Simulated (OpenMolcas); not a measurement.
# Pm²⁺ among point charges: CASSCF levels and susceptibility, part 2 of 2

Aim: the splitting of the states of Pm²⁺ in the field of 3 point charges, its lowest levels with spin-orbit coupling and its magnetic susceptibility.

OpenMolcas 26.06; ANO-RCC-VDZP, DKH2, active space 5 electrons in 7 orbitals (4f), orbitals: highest spin of each parity. Surroundings: 3 point charges of -0.5 e arranged as a planar triangle (D3h), 3.07 Å from the ion. Earlier steps stand in the parts before.

**6. RASSI: spin-orbit coupling between the states**

a.inp reads:

```
&RASSI
NrOfJobIphs=3 21 108 40
1 2 3 4 5 6 7 8 9 10 11 12 13 14 15 16 17 18 19 20 21
1 2 3 4 5 6 7 8 9 10 11 12 13 14 15 16 17 18 19 20 21 22 23 24 25 26 27
28 29 30 31 32 33 34 35 36 37 38 39 40 41 42 43 44 45 46 47 48 49 50 51
52 53 54 55 56 57 58 59 60 61 62 63 64 65 66 67 68 69 70 71 72 73 74 75
76 77 78 79 80 81 82 83 84 85 86 87 88 89 90 91 92 93 94 95 96 97 98 99
100 101 102 103 104 105 106 107 108
1 2 3 4 5 6 7 8 9 10 11 12 13 14 15 16 17 18 19 20 21 22 23 24 25 26 27
28 29 30 31 32 33 34 35 36 37 38 39 40
IphNames
JOB001
JOB002
JOB003
EJob
SpinOrbit
DIPRint=1.0
SOCoupling=1000.0
Subsets=2
Property=9
'ANGMOM' 1 'ANGMOM' 2 'ANGMOM' 3 'MLTPL  1' 1 'MLTPL  1' 2 'MLTPL  1' 3
'AMFI' 1 'AMFI' 2 'AMFI' 3
SOProperty=3
'ANGMOM' 1 'ANGMOM' 2 'ANGMOM' 3
```

Output:

```text
SPIN-FREE ENERGIES:
  (Shifted by EMIN (a.u.) =     -10012.1494719651)

 SF State       Relative EMIN(au)   Rel lowest level(eV)    D:o, cm**(-1)      L_eff

     1             0.0000000000        0.0000000000              0.0000         5.0
     2             0.0000000000        0.0000000000              0.0000         5.0
     3             0.0005565195        0.0151436681            122.1419         5.0
     4             0.0005565195        0.0151436681            122.1419         5.0
     5             0.0010397473        0.0282929665            228.1982         5.0
     6             0.0010623323        0.0289075346            233.1550         5.0
     7             0.0014230102        0.0387220804            312.3146         5.0
     8             0.0014230102        0.0387220804            312.3146         5.0
     9             0.0016503457        0.0449081938            362.2090         5.0
    10             0.0016503457        0.0449081938            362.2090         5.0
    11             0.0017265381        0.0469814960            378.9313         5.0
    12             0.0280257241        0.7626188036           6150.9355         3.0
    13             0.0281199986        0.7651841436           6171.6263         3.0
    14             0.0281199986        0.7651841436           6171.6263         3.0
    15             0.0283846658        0.7723861044           6229.7141         3.0
    16             0.0283846658        0.7723861044           6229.7141         3.0
    17             0.0288438387        0.7848808345           6330.4909         3.0
    18             0.0288524503        0.7851151697           6332.3809         3.0
    22             0.0908934085        2.4733356471          19948.7973         6.0
    23             0.0908934174        2.4733358878          19948.7993         6.0
    24             0.0911126550        2.4793016479          19996.9164         6.0
    25             0.0911126550        2.4793016479          19996.9164         6.0
    26             0.0913313808        2.4852534797          20044.9211         6.0
    27             0.0913313808        2.4852534797          20044.9211         6.0
    28             0.0915264528        2.4905616594          20087.7345         6.0
    29             0.0915292892        2.4906388417          20088.3570         6.0
    30             0.0916834139        2.4948327891          20122.1835         6.0
    31             0.0916834139        2.4948327891          20122.1835         6.0
    32             0.0917838304        2.4975652592          20144.2223         6.0
    33             0.0917838304        2.4975652592          20144.2223         6.0
    34             0.0918187012        2.4985141423          20151.8756         6.0
    35             0.0923330736        2.5125109278          20264.7673         3.0
    36             0.0923475041        2.5129036025          20267.9344         3.0
    37             0.0923968538        2.5142464765          20278.7654         3.0
    38             0.0923968538        2.5142464765          20278.7654         3.0
    39             0.0924798238        2.5165042057          20296.9752         3.1
    40             0.0924798238        2.5165042057          20296.9752         3.1
    41             0.0925188243        2.5175654644          20305.5349         3.5
    42             0.0925545574        2.5185378089          20313.3774         8.8
    43             0.0925629262        2.5187655371          20315.2141         9.0
Eigenvalues of complex Hamiltonian:
   -----------------------------------
  (Shifted by EMIN (a.u.) =     -10012.1494719651)

 SO State       Relative EMIN(au)   Rel lowest level(eV)    D:o, cm**(-1)     J-value

     1            -0.0155813445        0.0000000000              0.0000         1.2
     2            -0.0155813445        0.0000000000              0.0000         1.2
     3            -0.0148093280        0.0210076405            169.4380         2.1
     4            -0.0148093280        0.0210076405            169.4380         2.1
     5            -0.0143605637        0.0332191393            267.9304         2.5
     6            -0.0143605637        0.0332191393            267.9304         2.5
     7            -0.0117035116        0.1055212085            851.0859         1.5
     8            -0.0117035116        0.1055212085            851.0859         1.5
     9            -0.0111785764        0.1198054248            966.2959         2.6
    10            -0.0111785764        0.1198054248            966.2959         2.6
    11            -0.0108639476        0.1283669108           1035.3490         3.2
    12            -0.0108639476        0.1283669108           1035.3490         3.2
    13            -0.0107233906        0.1321916596           1066.1976         3.5
    14            -0.0107233906        0.1321916596           1066.1976         3.5
    15            -0.0071645708        0.2290320797           1847.2683         1.7
    16            -0.0071645708        0.2290320797           1847.2683         1.7
    17            -0.0067387416        0.2406194838           1940.7270         3.1
    18            -0.0067387416        0.2406194838           1940.7270         3.1
    19            -0.0064491197        0.2485004977           2004.2917         3.8
    20            -0.0064491197        0.2485004977           2004.2917         3.8
    21            -0.0062693782        0.2533915131           2043.7404         4.3
    22            -0.0062693782        0.2533915131           2043.7404         4.3
    23            -0.0061833466        0.2557325522           2062.6221         4.5
    24            -0.0061833466        0.2557325522           2062.6221         4.5
    25            -0.0021062656        0.3666755775           2957.4380         1.9
    26            -0.0021062656        0.3666755775           2957.4380         1.9
    27            -0.0017158389        0.3772996293           3043.1267         3.5
    28            -0.0017158389        0.3772996293           3043.1267         3.5
    29            -0.0014193092        0.3853686128           3108.2075         4.4
    30            -0.0014193092        0.3853686128           3108.2075         4.4
    31            -0.0012036541        0.3912368879           3155.5383         5.0
    32            -0.0012036541        0.3912368879           3155.5383         5.0
    33            -0.0010629853        0.3950646798           3186.4115         5.3
    34            -0.0010629853        0.3950646798           3186.4115         5.3
    35            -0.0009934597        0.3969565679           3201.6706         5.5
    36            -0.0009934597        0.3969565679           3201.6706         5.5
    37             0.0033264497        0.5145072929           4149.7812         2.1
    38             0.0033264497        0.5145072929           4149.7812         2.1
    39             0.0037062722        0.5248427887           4233.1426         3.8
    40             0.0037062722        0.5248427887           4233.1426         3.8
    41             0.0040231861        0.5334664540           4302.6971         4.9
Weights of the five most important spin-orbit-free states for each spin-orbit state.

 SO State  Total energy (au)           Spin-free states, spin, and weights
 -------------------------------------------------------------------------------------------------------
    1        -0.015581       2 2.5  0.3105    1 2.5  0.3105    3 2.5  0.1199    4 2.5  0.1199    5 2.5  0.0420
    2        -0.015581       1 2.5  0.3105    2 2.5  0.3105    3 2.5  0.1199    4 2.5  0.1199    5 2.5  0.0420
    3        -0.014809       3 2.5  0.1706    4 2.5  0.1706    5 2.5  0.1536    6 2.5  0.1529    7 2.5  0.0958
    4        -0.014809       3 2.5  0.1706    4 2.5  0.1706    5 2.5  0.1536    6 2.5  0.1529    7 2.5  0.0958
    5        -0.014361      11 2.5  0.1946   10 2.5  0.1807    9 2.5  0.1807    7 2.5  0.1386    8 2.5  0.1386
    6        -0.014361      11 2.5  0.1946   10 2.5  0.1807    9 2.5  0.1807    7 2.5  0.1386    8 2.5  0.1386
    7        -0.011704       1 2.5  0.2481    2 2.5  0.2481    3 2.5  0.1587    4 2.5  0.1587    5 2.5  0.0666
    8        -0.011704       1 2.5  0.2481    2 2.5  0.2481    3 2.5  0.1587    4 2.5  0.1587    5 2.5  0.0666
    9        -0.011179       6 2.5  0.1364    5 2.5  0.1322    1 2.5  0.1238    2 2.5  0.1238    8 2.5  0.1219
   10        -0.011179       6 2.5  0.1364    5 2.5  0.1322    2 2.5  0.1238    1 2.5  0.1238    8 2.5  0.1219
   11        -0.010864      11 2.5  0.2214    3 2.5  0.1680    4 2.5  0.1680    9 2.5  0.1642   10 2.5  0.1642
   12        -0.010864      11 2.5  0.2214    3 2.5  0.1680    4 2.5  0.1680    9 2.5  0.1642   10 2.5  0.1642
```

These steps took 83 s in all on 1 thread, shared host.

States without spin-orbit coupling:

```tsv
state	degeneracy	E (cm-1)	free-ion L (%)
6E	2	0	H (100)
6E	2	122	H (100)
6A2	1	228	H (100)
6A1	1	233	H (100)
6E	2	312	H (100)
6E	2	362	H (100)
6A2	1	379	H (100)
6A2	1	6151	F (100)
6E	2	6172	F (100)
6E	2	6230	F (100)
6A2	1	6330	F (100)
6A1	1	6332	F (100)
quartet	2	19949	I (100)
4E	2	19997	I (100)
4E	2	20045	I (100)
4A1	1	20088	I (100)
4A2	1	20088	I (100)
4E	2	20122	I (100)
4E	2	20144	I (100)
4A1	1	20152	I (100)
4A1	1	20265	F (98)
4A2	1	20268	F (98)
4E	2	20279	F (99)
4E	2	20297	F (99)
```

With spin-orbit coupling:

| E (cm-1) | Degeneracy | Label | 2S+1 | J | abs mJ (%) | g |
| --- | --- | --- | --- | --- | --- | --- |
| 0.0 | 2 | E1/2 | 6 | 2.51 | 5/2 (100) | 0.01 0.01 1.07 |
| 169.4 | 2 | E3/2 | 6 | 2.51 | 3/2 (100) | 0.00 0.00 0.38 |
| 267.9 | 2 | E1/2 | 6 | 2.50 | 1/2 (100) | 0.06 0.98 0.98 |
| 851.1 | 2 | E1/2 | 6 | 3.51 | 7/2 (100) | 0.06 0.06 5.45 |
| 966.3 | 2 | E1/2 | 6 | 3.50 | 5/2 (100) | 0.06 0.06 4.03 |
| 1035 | 2 | E3/2 | 6 | 3.50 | 3/2 (100) | 0.00 0.00 2.58 |
| 1066 | 2 | E1/2 | 6 | 3.50 | 1/2 (100) | 0.90 3.48 3.48 |
| 1847 | 2 | E3/2 | 6 | 4.51 | 9/2 (100) | 0.00 0.00 9.38 |
| 1941 | 2 | E1/2 | 6 | 4.50 | 7/2 (100) | 0.14 0.14 7.45 |
| 2004 | 2 | E1/2 | 6 | 4.50 | 5/2 (100) | 0.14 0.14 5.45 |
| 2044 | 2 | E3/2 | 6 | 4.50 | 3/2 (100) | 0.00 0.00 3.33 |
| 2063 | 2 | E1/2 | 6 | 4.50 | 1/2 (100) | 1.12 5.47 5.47 |
| 2957 | 2 | E1/2 | 6 | 5.50 | 11/2 (100) | 0.00 0.00 13.06 |
| 3043 | 2 | E3/2 | 6 | 5.50 | 9/2 (100) | 0.00 0.00 10.80 |
| 3108 | 2 | E1/2 | 6 | 5.50 | 7/2 (100) | 0.29 0.29 8.49 |
| 3156 | 2 | E1/2 | 6 | 5.50 | 5/2 (100) | 0.29 0.29 6.13 |
| 3186 | 2 | E3/2 | 6 | 5.50 | 3/2 (100) | 0.00 0.00 3.71 |
| 3202 | 2 | E1/2 | 6 | 5.50 | 1/2 (100) | 1.24 7.29 7.29 |
| 4150 | 2 | E1/2 | 6 | 6.50 | 13/2 (100) | 0.00 0.00 16.56 |
| 4233 | 2 | E1/2 | 6 | 6.50 | 11/2 (100) | 0.00 0.00 14.11 |
| 4303 | 2 | E3/2 | 6 | 6.50 | 9/2 (100) | 0.00 0.00 11.63 |
| 4358 | 2 | E1/2 | 6 | 6.50 | 7/2 (100) | 0.30 0.30 9.09 |
| 4400 | 2 | E1/2 | 6 | 6.50 | 5/2 (100) | 0.29 0.29 6.53 |
| 4428 | 2 | E3/2 | 6 | 6.50 | 3/2 (100) | 0.00 0.00 3.93 |

The table of states holds 24 of 102 computed; the rest, higher up, is left out. Labels of spin-orbit levels are those of the rotation subgroup (D3 for D3h). Principal g values are given for doublets only; a zero marks a field direction without first-order Zeeman splitting.

Powder χT (cm³ K/mol): 0.04 at 2 K, 0.04 at 5 K, 0.05 at 10 K, 0.06 at 20 K, 0.10 at 50 K, 0.16 at 100 K, 0.22 at 150 K, 0.27 at 200 K, 0.33 at 250 K, 0.39 at 300 K.

Stevens parameters of the J = 5/2 multiplet, 268 cm⁻¹ wide (cm⁻¹): B20 = -1.478e+01, B40 = 3.279e-02.

**7. Results**

This closing draws on all 2 parts.

| quantity | value |
| --- | --- |
| method | CASSCF |
| spin-free ground state | 6E, 2-fold in its orbital part |
| first state of the same spin within the active space | 6E at 122 cm⁻¹ |
| lowest level | 2-fold E1/2, g = 0.01, 0.01, 1.07 |
| next level | 169.4 cm⁻¹ |
| χT at 300 K | 0.39 cm³ K/mol |
| effective moment at 300 K | 1.76 μB |

The spin-free ground state (6E) comes to 100 % from free-ion H terms and keeps the highest spin of the shell. The quartets, doublets rest on orbitals optimised for another spin in at least one step, which raises them against the optimised states. Not all states of the active space went into the spin-orbit step. High states of lower spin are left out of the spin-orbit mixing, and CASSCF puts spin-flip levels too high. This is an electrostatic model: the charges have no orbitals.
